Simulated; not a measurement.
# GaH3+ (doublet): PBE0, B3LYP over a scan of the distance Ga1–H3, cc-pVDZ

How well do these functionals follow the top wave-function level for GaH3+ (doublet) over a scan of the distance Ga1–H3?

Computed with an electronic-structure code, Gaussian basis. Level: cc-pVDZ, all electrons in the functionals.

The runs, in order: PBE0, B3LYP, at 1.250 Å; 1.356 Å; 1.532 Å; 1.702 Å; 1.864 Å; 2.118 Å; 2.428 Å; 2.894 Å; 3.335 Å; 4.154 Å; 5.181 Å.

37 further runs of the same task are left out: 23 for a known fault of the program, 12 that didn't finish, 2 set aside as unsound or not needed. Runs told in other sessions of the task aren't counted.

## (1) The geometry

The geometry derives from a PBE0/def2-TZVP stationary point (not a proven minimum). One bond is set to the value named and the two fragments are kept rigid. No spin-orbit coupling is included. The filled d shell of Ga may be among the frozen orbitals whatever the setting's name suggests.

4 atoms, charge 1, spin multiplicity 2.

Atoms are counted from 1 here; the program's logs count them from 0.

Bond lengths: Ga1–H3 1.532 Å, Ga1–H4 1.532 Å. Angles: H3–Ga1–H4 170.9°.

No dispersion term is added. B3LYP takes the VWN-RPA correlation.

The geometry shown and the zero of energy belong to the point 1.532 Å. The yardstick, FCI, and other wave-function levels (R restricted, U unrestricted, valence and pair active spaces) come from earlier runs.

## (2) PBE0, 1.250 Å

Contents of in.yaml:

```yaml
crystal:
  periodic: [false, false, false]
  atoms:
    - {symbol: Ga, position_ang: [0.000000, 0.025645, -0.003895]}
    - {symbol: H, position_ang: [0.000000, -2.046946, -0.003895]}
    - {symbol: H, position_ang: [0.000000, 0.125270, -1.249919]}
    - {symbol: H, position_ang: [0.000000, 0.147750, 1.523275]}
basis:
  gaussian: {orbitals: cc-pVDZ}
total_charge: 1
magnetization: {spin_polarized: true, initial_magnetization: 1}
hamiltonian: {xc: {name: PBE0}}
output: {forces: true, orbitals: {seedname: orbitals}}
```

Command:

```bash
> dft run in.yaml --threads 1 --pin off --events-out ev --progress --plain --max-ram 2393MiB
```

The log of the run:

```text
Functional definition: PBE0
  name "PBE0"
  cite "Adamo & Barone, J. Chem. Phys. 110, 6158 (1999) doi:10.1063/1.478522"
  cite "Perdew, Burke & Ernzerhof, Phys. Rev. Lett. 77, 3865 (1996) doi:10.1103/PhysRevLett.77.3865"
  parent pbe
  parameter a = 0.25
  parameter kappa = 0.804
  parameter beta = 0.06672455060314922
  exchange = (1 - a)*pbe_x(kappa = kappa, mu = beta*pi^2/3) + a*exact_x
  correlation = pbe_c(beta = beta)
450 factors; integrals over basis functions are off by at most 1.4e-3 eV
mean field evaluation 1: about -52406.1230 eV, gradient 8.2e0 eV
mean field evaluation 2: about -52406.6955 eV, gradient 2.2e0 eV
mean field evaluation 4: about -52406.7413 eV, gradient 4.2e-1 eV
mean field evaluation 8: about -52406.7580 eV, gradient 2.8e-2 eV
mean field evaluation 16: about -52406.7581 eV, gradient 8.9e-5 eV
mean field -52406.75805969 eV, -1925.9128361170 hartree, gradient 1.1e-5 eV, S^2 0.751878; 0 other end points of the search recorded, 0 dependent functions left out
the calculation of the forces begins
reference -52406.75808758 eV, -1925.9128371422 hartree; 17, 16 occupied and 25, 26 virtual orbitals, 450 factors
Total energy: -52406.75808758 eV, -1925.9128371422 hartree
Atom 0 at     0.000000     0.025645    -0.003895 Å, force     0.000000    -0.592016     8.658088 eV/Å
Atom 1 at     0.000000    -2.046946    -0.003895 Å, force    -0.000000    -0.042514     0.038774 eV/Å
Atom 2 at     0.000000     0.125270    -1.249919 Å, force    -0.000000     0.690991    -8.677772 eV/Å
Atom 3 at     0.000000     0.147750     1.523275 Å, force    -0.000000    -0.056461    -0.019090 eV/Å
Dipole moment:     0.000000    -0.225987    -0.010748 e Å
```

It took 1.8 s on 1 thread of Arm Neoverse V1, shared host.

From the report: ⟨S²⟩ of the determinant 0.752 (pure doublet: 0.75).

## (3) PBE0, 1.356 Å

Contents of in.yaml:

```yaml
crystal:
  periodic: [false, false, false]
  atoms:
    - {symbol: Ga, position_ang: [0.000000, 0.025527, -0.002431]}
    - {symbol: H, position_ang: [0.000000, -2.047064, -0.002431]}
    - {symbol: H, position_ang: [0.000000, 0.133602, -1.354118]}
    - {symbol: H, position_ang: [0.000000, 0.147632, 1.524739]}
basis:
  gaussian: {orbitals: cc-pVDZ}
total_charge: 1
magnetization: {spin_polarized: true, initial_magnetization: 1}
hamiltonian: {xc: {name: PBE0}}
output: {forces: true, orbitals: {seedname: orbitals}}
```

Same command.

The log of the run (excerpt; [...] marks lines left out):

```text
Functional definition: PBE0
  name "PBE0"
  cite "Adamo & Barone, J. Chem. Phys. 110, 6158 (1999) doi:10.1063/1.478522"
  cite "Perdew, Burke & Ernzerhof, Phys. Rev. Lett. 77, 3865 (1996) doi:10.1103/PhysRevLett.77.3865"
  parent pbe
[...]
450 factors; integrals over basis functions are off by at most 1.4e-3 eV
[...]
mean field -52407.42907470 eV, -1925.9374954639 hartree, gradient 1.2e-5 eV, S^2 0.751939; 0 other end points of the search recorded, 0 dependent functions left out
[...]
reference -52407.42910250 eV, -1925.9374964855 hartree; 17, 16 occupied and 25, 26 virtual orbitals, 450 factors
Total energy: -52407.42910250 eV, -1925.9374964855 hartree
Atom 0 at     0.000000     0.025527    -0.002431 Å, force    -0.000000    -0.283039     4.223730 eV/Å
Atom 1 at     0.000000    -2.047064    -0.002431 Å, force    -0.000000    -0.025310     0.025537 eV/Å
Atom 2 at     0.000000     0.133602    -1.354118 Å, force     0.000000     0.341406    -4.264252 eV/Å
Atom 3 at     0.000000     0.147632     1.524739 Å, force     0.000000    -0.033057     0.014985 eV/Å
Dipole moment:     0.000000    -0.224397    -0.004848 e Å
```

Run time: 1.8 s. Hardware: 1 thread of Arm Neoverse V1, shared host.

From the report: ⟨S²⟩ of the determinant 0.752 (pure doublet: 0.75).

## (4) PBE0, 1.532 Å

Contents of in.yaml:

```yaml
crystal:
  periodic: [false, false, false]
  atoms:
    - {symbol: Ga, position_ang: [0.000000, 0.025333, 0.000000]}
    - {symbol: H, position_ang: [0.000000, -2.047258, 0.000000]}
    - {symbol: H, position_ang: [0.000000, 0.147438, -1.527170]}
    - {symbol: H, position_ang: [0.000000, 0.147438, 1.527170]}
basis:
  gaussian: {orbitals: cc-pVDZ}
total_charge: 1
magnetization: {spin_polarized: true, initial_magnetization: 1}
hamiltonian: {xc: {name: PBE0}}
output: {orbitals: {seedname: orbitals}}
```

Launched as before.

The log of the run:

```text
Functional definition: PBE0
  name "PBE0"
  cite "Adamo & Barone, J. Chem. Phys. 110, 6158 (1999) doi:10.1063/1.478522"
  cite "Perdew, Burke & Ernzerhof, Phys. Rev. Lett. 77, 3865 (1996) doi:10.1103/PhysRevLett.77.3865"
  parent pbe
  parameter a = 0.25
  parameter kappa = 0.804
  parameter beta = 0.06672455060314922
  exchange = (1 - a)*pbe_x(kappa = kappa, mu = beta*pi^2/3) + a*exact_x
  correlation = pbe_c(beta = beta)
450 factors; integrals over basis functions are off by at most 1.4e-3 eV
mean field evaluation 1: about -52407.2353 eV, gradient 7.0e0 eV
mean field evaluation 2: about -52407.7105 eV, gradient 2.1e0 eV
mean field evaluation 4: about -52407.7546 eV, gradient 5.5e-1 eV
mean field evaluation 8: about -52407.7694 eV, gradient 2.5e-2 eV
mean field evaluation 16: about -52407.7694 eV, gradient 5.2e-5 eV
mean field -52407.76939823 eV, -1925.9500021231 hartree, gradient 5.2e-5 eV, S^2 0.752141; 0 other end points of the search recorded, 0 dependent functions left out
reference -52407.76942567 eV, -1925.9500031314 hartree; 17, 16 occupied and 25, 26 virtual orbitals, 450 factors
Total energy: -52407.76942567 eV, -1925.9500031314 hartree
```

Run time: 1.4 s. Hardware: 1 thread of Arm Neoverse V1, shared host.

From the report: ⟨S²⟩ of the determinant 0.752 (pure doublet: 0.75).

## (5) PBE0, 1.702 Å

Contents of in.yaml:

```yaml
crystal:
  periodic: [false, false, false]
  atoms:
    - {symbol: Ga, position_ang: [0.000000, 0.025145, 0.002347]}
    - {symbol: H, position_ang: [0.000000, -2.047446, 0.002347]}
    - {symbol: H, position_ang: [0.000000, 0.160796, -1.694238]}
    - {symbol: H, position_ang: [0.000000, 0.147250, 1.529517]}
basis:
  gaussian: {orbitals: cc-pVDZ}
total_charge: 1
magnetization: {spin_polarized: true, initial_magnetization: 1}
hamiltonian: {xc: {name: PBE0}}
output: {forces: true, orbitals: {seedname: orbitals}}
```

The command is unchanged.

The log of the run (excerpt; [...] marks lines left out):

```text
Functional definition: PBE0
  name "PBE0"
  cite "Adamo & Barone, J. Chem. Phys. 110, 6158 (1999) doi:10.1063/1.478522"
  cite "Perdew, Burke & Ernzerhof, Phys. Rev. Lett. 77, 3865 (1996) doi:10.1103/PhysRevLett.77.3865"
  parent pbe
[...]
450 factors; integrals over basis functions are off by at most 1.4e-3 eV
[...]
mean field -52407.59501373 eV, -1925.9435936108 hartree, gradient 3.5e-5 eV, S^2 0.752608; 0 other end points of the search recorded, 0 dependent functions left out
[...]
reference -52407.59504104 eV, -1925.9435946143 hartree; 17, 16 occupied and 25, 26 virtual orbitals, 450 factors
Total energy: -52407.59504104 eV, -1925.9435946143 hartree
Atom 0 at     0.000000     0.025145     0.002347 Å, force     0.000000     0.061948    -2.011821 eV/Å
Atom 1 at     0.000000    -2.047446     0.002347 Å, force    -0.000000     0.050365    -0.030460 eV/Å
Atom 2 at     0.000000     0.160796    -1.694238 Å, force    -0.000000    -0.158075     1.887604 eV/Å
Atom 3 at     0.000000     0.147250     1.529517 Å, force    -0.000000     0.045762     0.154676 eV/Å
Dipole moment:     0.000000    -0.216753    -0.002917 e Å
```

It took 1.8 s on 1 thread of Arm Neoverse V1, shared host.

From the report: ⟨S²⟩ of the determinant 0.753 (pure doublet: 0.75).

From 1.532 Å: +4.0 kcal/mol.

## (6) PBE0, 1.864 Å

Contents of in.yaml:

```yaml
crystal:
  periodic: [false, false, false]
  atoms:
    - {symbol: Ga, position_ang: [0.000000, 0.024966, 0.004585]}
    - {symbol: H, position_ang: [0.000000, -2.047625, 0.004585]}
    - {symbol: H, position_ang: [0.000000, 0.173529, -1.853486]}
    - {symbol: H, position_ang: [0.000000, 0.147071, 1.531755]}
basis:
  gaussian: {orbitals: cc-pVDZ}
total_charge: 1
magnetization: {spin_polarized: true, initial_magnetization: 1}
hamiltonian: {xc: {name: PBE0}}
output: {orbitals: {seedname: orbitals}}
```

The command is unchanged.

The log of the run:

```text
Functional definition: PBE0
  name "PBE0"
  cite "Adamo & Barone, J. Chem. Phys. 110, 6158 (1999) doi:10.1063/1.478522"
  cite "Perdew, Burke & Ernzerhof, Phys. Rev. Lett. 77, 3865 (1996) doi:10.1103/PhysRevLett.77.3865"
  parent pbe
  parameter a = 0.25
  parameter kappa = 0.804
  parameter beta = 0.06672455060314922
  exchange = (1 - a)*pbe_x(kappa = kappa, mu = beta*pi^2/3) + a*exact_x
  correlation = pbe_c(beta = beta)
450 factors; integrals over basis functions are off by at most 1.4e-3 eV
mean field evaluation 1: about -52406.7073 eV, gradient 6.2e0 eV
mean field evaluation 2: about -52407.1201 eV, gradient 2.5e0 eV
mean field evaluation 4: about -52407.1878 eV, gradient 7.0e-1 eV
mean field evaluation 8: about -52407.2085 eV, gradient 1.1e-1 eV
mean field evaluation 16: about -52407.2087 eV, gradient 5.5e-4 eV
mean field -52407.20872708 eV, -1925.9293978384 hartree, gradient 7.1e-5 eV, S^2 0.753884; 0 other end points of the search recorded, 0 dependent functions left out
reference -52407.20875431 eV, -1925.9293988391 hartree; 17, 16 occupied and 25, 26 virtual orbitals, 450 factors
Total energy: -52407.20875431 eV, -1925.9293988391 hartree
```

Run time: 1.6 s. Hardware: 1 thread of Arm Neoverse V1, shared host.

From the report: ⟨S²⟩ of the determinant 0.754 (pure doublet: 0.75).

From 1.532 Å: +12.9 kcal/mol.

## (7) PBE0, 2.118 Å

Contents of in.yaml:

```yaml
crystal:
  periodic: [false, false, false]
  atoms:
    - {symbol: Ga, position_ang: [0.000000, 0.024686, 0.008093]}
    - {symbol: H, position_ang: [0.000000, -2.047905, 0.008093]}
    - {symbol: H, position_ang: [0.000000, 0.193492, -2.103169]}
    - {symbol: H, position_ang: [0.000000, 0.146791, 1.535263]}
basis:
  gaussian: {orbitals: cc-pVDZ}
total_charge: 1
magnetization: {spin_polarized: true, initial_magnetization: 1}
hamiltonian: {xc: {name: PBE0}}
output: {forces: true, orbitals: {seedname: orbitals}}
```

The command is unchanged.

The log of the run (excerpt; [...] marks lines left out):

```text
Functional definition: PBE0
  name "PBE0"
  cite "Adamo & Barone, J. Chem. Phys. 110, 6158 (1999) doi:10.1063/1.478522"
  cite "Perdew, Burke & Ernzerhof, Phys. Rev. Lett. 77, 3865 (1996) doi:10.1103/PhysRevLett.77.3865"
  parent pbe
[...]
450 factors; integrals over basis functions are off by at most 1.4e-3 eV
[...]
mean field -52406.45645941 eV, -1925.9017525112 hartree, gradient 1.3e-5 eV, S^2 0.770076; 2 other end points of the search recorded, 0 dependent functions left out
[...]
reference -52406.45648666 eV, -1925.9017535125 hartree; 17, 16 occupied and 25, 26 virtual orbitals, 450 factors
Total energy: -52406.45648666 eV, -1925.9017535125 hartree
Atom 0 at     0.000000     0.024686     0.008093 Å, force     0.000000    -0.201515    -3.160585 eV/Å
Atom 1 at     0.000000    -2.047905     0.008093 Å, force     0.000000     0.248147    -0.170034 eV/Å
Atom 2 at     0.000000     0.193492    -2.103169 Å, force     0.000000    -0.266484     2.982247 eV/Å
Atom 3 at     0.000000     0.146791     1.535263 Å, force     0.000000     0.219853     0.348372 eV/Å
Dipole moment:     0.000000    -0.181492    -0.064367 e Å
```

Wall time 2.2 s (1 thread of Arm Neoverse V1, shared host).

From the report: ⟨S²⟩ of the determinant 0.770 (pure doublet: 0.75).

From 1.532 Å: +30.3 kcal/mol.

## (8) PBE0, 2.428 Å

Contents of in.yaml:

```yaml
crystal:
  periodic: [false, false, false]
  atoms:
    - {symbol: Ga, position_ang: [0.000000, 0.024344, 0.012374]}
    - {symbol: H, position_ang: [0.000000, -2.048247, 0.012374]}
    - {symbol: H, position_ang: [0.000000, 0.217857, -2.407902]}
    - {symbol: H, position_ang: [0.000000, 0.146449, 1.539544]}
basis:
  gaussian: {orbitals: cc-pVDZ}
total_charge: 1
magnetization: {spin_polarized: true, initial_magnetization: 1}
hamiltonian: {xc: {name: PBE0}}
output: {orbitals: {seedname: orbitals}}
```

The command is unchanged.

The log of the run:

```text
Functional definition: PBE0
  name "PBE0"
  cite "Adamo & Barone, J. Chem. Phys. 110, 6158 (1999) doi:10.1063/1.478522"
  cite "Perdew, Burke & Ernzerhof, Phys. Rev. Lett. 77, 3865 (1996) doi:10.1103/PhysRevLett.77.3865"
  parent pbe
  parameter a = 0.25
  parameter kappa = 0.804
  parameter beta = 0.06672455060314922
  exchange = (1 - a)*pbe_x(kappa = kappa, mu = beta*pi^2/3) + a*exact_x
  correlation = pbe_c(beta = beta)
450 factors; integrals over basis functions are off by at most 1.4e-3 eV
mean field evaluation 1: about -52404.1906 eV, gradient 9.4e0 eV
mean field evaluation 2: about -52403.1045 eV, gradient 1.3e1 eV
mean field evaluation 4: about -52405.5885 eV, gradient 1.4e0 eV
mean field evaluation 8: about -52405.6769 eV, gradient 1.5e-1 eV
mean field evaluation 16: about -52405.6793 eV, gradient 1.7e-3 eV
mean field -52405.67930535 eV, -1925.8731926264 hartree, gradient 1.7e-5 eV, S^2 0.996983; 2 other end points of the search recorded, 0 dependent functions left out
reference -52405.67933327 eV, -1925.8731936524 hartree; 17, 16 occupied and 25, 26 virtual orbitals, 450 factors
Total energy: -52405.67933327 eV, -1925.8731936524 hartree
```

Run time: 2 s. Hardware: 1 thread of Arm Neoverse V1, shared host.

From the report: ⟨S²⟩ of the determinant 0.997 (pure doublet: 0.75).

From 1.532 Å: +48.2 kcal/mol.

## (9) PBE0, 2.894 Å

Contents of in.yaml:

```yaml
crystal:
  periodic: [false, false, false]
  atoms:
    - {symbol: Ga, position_ang: [0.000000, 0.023829, 0.018810]}
    - {symbol: H, position_ang: [0.000000, -2.048762, 0.018810]}
    - {symbol: H, position_ang: [0.000000, 0.254483, -2.865983]}
    - {symbol: H, position_ang: [0.000000, 0.145934, 1.545980]}
basis:
  gaussian: {orbitals: cc-pVDZ}
total_charge: 1
magnetization: {spin_polarized: true, initial_magnetization: 1}
hamiltonian: {xc: {name: PBE0}}
output: {orbitals: {seedname: orbitals}}
```

The command is unchanged.

The log of the run (excerpt; [...] marks lines left out):

```text
Functional definition: PBE0
  name "PBE0"
  cite "Adamo & Barone, J. Chem. Phys. 110, 6158 (1999) doi:10.1063/1.478522"
  cite "Perdew, Burke & Ernzerhof, Phys. Rev. Lett. 77, 3865 (1996) doi:10.1103/PhysRevLett.77.3865"
  parent pbe
[...]
450 factors; integrals over basis functions are off by at most 1.4e-3 eV
[...]
mean field -52405.16190013 eV, -1925.8541783352 hartree, gradient 1.9e-5 eV, S^2 1.223577; 4 other end points of the search recorded, 0 dependent functions left out
reference -52405.16192945 eV, -1925.8541794127 hartree; 17, 16 occupied and 25, 26 virtual orbitals, 450 factors
Total energy: -52405.16192945 eV, -1925.8541794127 hartree
```

It took 3.9 s on 1 thread of Arm Neoverse V1, shared host.

From the report: ⟨S²⟩ of the determinant 1.224 (pure doublet: 0.75).

From 1.532 Å: +60.1 kcal/mol.

## (10) PBE0, 3.335 Å

Contents of in.yaml:

```yaml
crystal:
  periodic: [false, false, false]
  atoms:
    - {symbol: Ga, position_ang: [0.000000, 0.023342, 0.024901]}
    - {symbol: H, position_ang: [0.000000, -2.049249, 0.024901]}
    - {symbol: H, position_ang: [0.000000, 0.289144, -3.299490]}
    - {symbol: H, position_ang: [0.000000, 0.145447, 1.552071]}
basis:
  gaussian: {orbitals: cc-pVDZ}
total_charge: 1
magnetization: {spin_polarized: true, initial_magnetization: 1}
hamiltonian: {xc: {name: PBE0}}
output: {orbitals: {seedname: orbitals}}
```

Same command.

The log of the run (excerpt; [...] marks lines left out):

```text
Functional definition: PBE0
  name "PBE0"
  cite "Adamo & Barone, J. Chem. Phys. 110, 6158 (1999) doi:10.1063/1.478522"
  cite "Perdew, Burke & Ernzerhof, Phys. Rev. Lett. 77, 3865 (1996) doi:10.1103/PhysRevLett.77.3865"
  parent pbe
[...]
450 factors; integrals over basis functions are off by at most 1.4e-3 eV
[...]
mean field -52404.97995498 eV, -1925.8474919742 hartree, gradient 2.2e-5 eV, S^2 1.288087; 6 other end points of the search recorded, 0 dependent functions left out
reference -52404.97998576 eV, -1925.8474931056 hartree; 17, 16 occupied and 25, 26 virtual orbitals, 450 factors
Total energy: -52404.97998576 eV, -1925.8474931056 hartree
```

Run time: 5.5 s. Hardware: 1 thread of Arm Neoverse V1, shared host.

From the report: ⟨S²⟩ of the determinant 1.288 (pure doublet: 0.75). The determinant of PBE0 (⟨S²⟩ 1.29) is far from a pure spin state, so its energy mixes those of several spin states; that is harmless only where they are near-degenerate.

From 1.532 Å: +64.3 kcal/mol.

## (11) PBE0, 4.154 Å

Contents of in.yaml:

```yaml
crystal:
  periodic: [false, false, false]
  atoms:
    - {symbol: Ga, position_ang: [0.000000, 0.022438, 0.036213]}
    - {symbol: H, position_ang: [0.000000, -2.050153, 0.036213]}
    - {symbol: H, position_ang: [0.000000, 0.353514, -4.104573]}
    - {symbol: H, position_ang: [0.000000, 0.144543, 1.563383]}
basis:
  gaussian: {orbitals: cc-pVDZ}
total_charge: 1
magnetization: {spin_polarized: true, initial_magnetization: 1}
hamiltonian: {xc: {name: PBE0}}
output: {forces: true, orbitals: {seedname: orbitals}}
```

Same command.

The log of the run (excerpt; [...] marks lines left out):

```text
Functional definition: PBE0
  name "PBE0"
  cite "Adamo & Barone, J. Chem. Phys. 110, 6158 (1999) doi:10.1063/1.478522"
  cite "Perdew, Burke & Ernzerhof, Phys. Rev. Lett. 77, 3865 (1996) doi:10.1103/PhysRevLett.77.3865"
  parent pbe
[...]
450 factors; integrals over basis functions are off by at most 1.4e-3 eV
[...]
mean field -52404.86524542 eV, -1925.8432764759 hartree, gradient 2.6e-5 eV, S^2 1.334901; 6 other end points of the search recorded, 0 dependent functions left out
[...]
reference -52404.86527916 eV, -1925.8432777155 hartree; 17, 16 occupied and 25, 26 virtual orbitals, 450 factors
Total energy: -52404.86527916 eV, -1925.8432777155 hartree
Atom 0 at     0.000000     0.022438     0.036213 Å, force     0.000000    -2.159854    -0.412400 eV/Å
Atom 1 at     0.000000    -2.050153     0.036213 Å, force     0.000000     1.136422    -0.691245 eV/Å
Atom 2 at     0.000000     0.353514    -4.104573 Å, force     0.000000    -0.003230     0.066163 eV/Å
Atom 3 at     0.000000     0.144543     1.563383 Å, force    -0.000000     1.026661     1.037481 eV/Å
Dipole moment:     0.000000    -0.002801    -0.056591 e Å
```

Wall time 7 s (1 thread of Arm Neoverse V1, shared host).

From the report: ⟨S²⟩ of the determinant 1.335 (pure doublet: 0.75). The determinant of PBE0 (⟨S²⟩ 1.33) is far from a pure spin state, so its energy mixes those of several spin states; that is harmless only where they are near-degenerate.

From 1.532 Å: +67.0 kcal/mol.

## (12) PBE0, 5.181 Å

Contents of in.yaml:

```yaml
crystal:
  periodic: [false, false, false]
  atoms:
    - {symbol: Ga, position_ang: [0.000000, 0.021304, 0.050397]}
    - {symbol: H, position_ang: [0.000000, -2.051287, 0.050397]}
    - {symbol: H, position_ang: [0.000000, 0.434233, -5.114121]}
    - {symbol: H, position_ang: [0.000000, 0.143409, 1.577567]}
basis:
  gaussian: {orbitals: cc-pVDZ}
total_charge: 1
magnetization: {spin_polarized: true, initial_magnetization: 1}
hamiltonian: {xc: {name: PBE0}}
output: {forces: true, orbitals: {seedname: orbitals}}
```

Same command.

The log of the run (excerpt; [...] marks lines left out):

```text
Functional definition: PBE0
  name "PBE0"
  cite "Adamo & Barone, J. Chem. Phys. 110, 6158 (1999) doi:10.1063/1.478522"
  cite "Perdew, Burke & Ernzerhof, Phys. Rev. Lett. 77, 3865 (1996) doi:10.1103/PhysRevLett.77.3865"
  parent pbe
[...]
450 factors; integrals over basis functions are off by at most 1.4e-3 eV
[...]
mean field -52404.83199180 eV, -1925.8420544278 hartree, gradient 2.0e-5 eV, S^2 1.352933; 8 other end points of the search recorded, 0 dependent functions left out
[...]
reference -52404.83202830 eV, -1925.8420557690 hartree; 17, 16 occupied and 25, 26 virtual orbitals, 450 factors
Total energy: -52404.83202830 eV, -1925.8420557690 hartree
Atom 0 at     0.000000     0.021304     0.050397 Å, force    -0.000000    -2.147514    -0.361934 eV/Å
Atom 1 at     0.000000    -2.051287     0.050397 Å, force     0.000000     1.122191    -0.693984 eV/Å
Atom 2 at     0.000000     0.434233    -5.114121 Å, force     0.000000    -0.000745     0.012177 eV/Å
Atom 3 at     0.000000     0.143409     1.577567 Å, force     0.000000     1.026067     1.043741 eV/Å
Dipole moment:    -0.000000    -0.015729     0.041481 e Å
```

It took 9.5 s on 1 thread of Arm Neoverse V1, shared host.

From the report: ⟨S²⟩ of the determinant 1.353 (pure doublet: 0.75). The determinant of PBE0 (⟨S²⟩ 1.35) is far from a pure spin state, so its energy mixes those of several spin states; that is harmless only where they are near-degenerate.

From 1.532 Å: +67.7 kcal/mol.

(Part 1 of 2 ends here.)
